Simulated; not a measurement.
# WH₄ (triplet): trial inputs and their diagnosis at a displaced geometry (v2)

3 inputs are run for WH₄ (triplet) as typed; the log has to tell whether the result can be used and what must change.

Method: the settings change from run to run; program: unnamed code, Gaussian basis.

16 further runs of the same task are left out: 5 that didn't finish, 11 set aside as unsound or not needed.

## Step 1: What is computed

The geometry is a PBE0/def2-TZVP stationary point (not a proven minimum) with its atoms shifted at random (size 0.100 Å). No spin-orbit coupling is included. Elements past krypton take def2 core potentials.

5 atoms, charge 0, spin multiplicity 3.

Atoms are counted from 1 here; the program's logs count them from 0.

Bond lengths: W1–H2 1.627 Å, W1–H3 1.772 Å, W1–H4 1.650 Å, W1–H5 1.753 Å. Angles: H2–W1–H3 108.1°, H2–W1–H4 108.9°, H2–W1–H5 119.8°, H3–W1–H4 105.9°, H3–W1–H5 106.8°, H4–W1–H5 106.5°.

## Step 2: Input 1

File in.yaml:

```yaml
crystal:
  periodic: [false, false, false]
  atoms:
    - {symbol: W, position_ang: [0.001966, 0.001038, 0.000239]}
    - {symbol: H, position_ang: [0.819795, 0.994714, 0.995534]}
    - {symbol: H, position_ang: [-1.072391, -1.004514, 0.987750]}
    - {symbol: H, position_ang: [-0.984878, 0.904217, -0.965632]}
    - {symbol: H, position_ang: [0.878861, -1.083714, -1.061315]}
basis:
  gaussian: {orbitals: def2-SVP}
magnetization: {spin_polarized: false, initial_magnetization: 2}
correlation: {method: qcisd_t, electrons: outside_noble_gas}
```

Launch:

```sh
> dft run in.yaml --threads 1 --pin off --events-out ev --progress --plain --max-ram 2393MiB
```

The program printed:

```text
Error: YAML parse error: error: line 12 column 23: unknown variant `qcisd_t`, expected one of mp2, rpa, ccsd, ccsd_t, bccd, bccd_t, ccsdt, ccsdt_q, ccsdt_q_b, ccsdtq, fci, sc_nevpt2, fic_nevpt4_sd, fic_mrcisd_q, fic_mrcisd_q_relaxed
  --> <input>:12:23
   |
10 |   gaussian: {orbitals: def2-SVP}
11 | magnetization: {spin_polarized: false, initial_magnetization: 2}
12 | correlation: {method: qcisd_t, electrons: outside_noble_gas}
   |                       ^ unknown variant `qcisd_t`, expected one of mp2, rpa, ccsd, ccsd_t, bccd, bccd_t, ccsdt, ccsdt_q, ccsdt_q_b, ccsdtq, fci, sc_nevpt2, fic_nevpt4_sd, fic_mrcisd_q, fic_mrcisd_q_relaxed
```

Run time: 0.03 s. Hardware: 1 thread of Intel Xeon Platinum 8259CL at 2.50GHz, shared host.

What is wrong: The run was refused. The method's name isn't one that the program knows. Fix: name one from the list in the message.

## Step 3: Input 2

File in.yaml:

```yaml
crystal:
  periodic: [false, false, false]
  atoms:
    - {symbol: W, position_ang: [0.001966, 0.001038, 0.000239]}
    - {symbol: H, position_ang: [0.819795, 0.994714, 0.995534]}
    - {symbol: H, position_ang: [-1.072391, -1.004514, 0.987750]}
    - {symbol: H, position_ang: [-0.984878, 0.904217, -0.965632]}
    - {symbol: H, position_ang: [0.878861, -1.083714, -1.061315]}
basis:
  gaussian: {orbitals: def2-mTZVP}
magnetization: {spin_polarized: false, initial_magnetization: 2}
correlation: {method: fic_mrcisd_q, electrons: valence}
output: {forces: true}
```

Launched as before.

The program printed:

```text
Error: this correlation method needs an active space: name one as the reference
```

Wall time 0.03 s (1 thread of Intel Xeon Platinum 8259CL at 2.50GHz, shared host).

What is wrong: The run was refused. This method needs an active space and has none. To mend it, add an active_space block.

## Step 4: Input 3

File in.yaml:

```yaml
crystal:
  periodic: [false, false, false]
  atoms:
    - {symbol: W, position_ang: [0.869795, 1.294714, 1.295534]}
    - {symbol: H, position_ang: [0.819795, 0.994714, 0.995534]}
    - {symbol: H, position_ang: [-1.072391, -1.004514, 0.987750]}
    - {symbol: H, position_ang: [-0.984878, 0.904217, -0.965632]}
    - {symbol: H, position_ang: [0.878861, -1.083714, -1.061315]}
basis:
  gaussian: {orbitals: def2-SVP}
magnetization: {spin_polarized: false, initial_magnetization: 2}
hamiltonian: {xc: hf}
output: {orbitals: {seedname: orbitals}}
```

The command is unchanged.

The program printed (excerpt; [...] marks lines left out):

```text
Functional definition: HF
  name "HF"
  cite "Fock, Z. Phys. 61, 126 (1930) doi:10.1007/BF01340294"
  parent pbe
[...]
524 factors; integrals over basis functions are off by at most 2.8e-4 eV
[...]
mean field -1663.16373179 eV, -61.1201398103 hartree, gradient 3.3e-6 eV, S^2 2.000000; 6 other end points of the search recorded, 0 dependent functions left out
reference -1663.16373179 eV, -61.1201398103 hartree; 10, 8 occupied and 42, 44 virtual orbitals, 524 factors
Total energy: -1663.16373179 eV, -61.1201398103 hartree
```

It took 4.9 s on 1 thread of Intel Xeon Platinum 8259CL at 2.50GHz, shared host.

Diagnosis: The run converged, which proves nothing about the input. One atom lies on top of another. The shortest distance is 0.43 Å, against 1.63 Å in the geometry of step 1. Its energy belongs to another geometry. To mend it, restore its position.

## Step 5: How the runs ended

| input | level | ended | cause | time |
| --- | --- | --- | --- | --- |
| 1 | 'qcisd_t'/def2-SVP | refused | the method's name isn't one that the program knows | 0.03 s |
| 2 | 'fic_mrcisd_q'/def2-mTZVP | refused | this method needs an active space and has none | 0.03 s |
| 3 | HF/def2-SVP | converged | one atom lies on top of another | 4.9 s |

2 refused, 1 converged. The input that converges on a wrong geometry or spin is the dangerous one: no error points at it, so geometry and ⟨S²⟩ have to be checked.
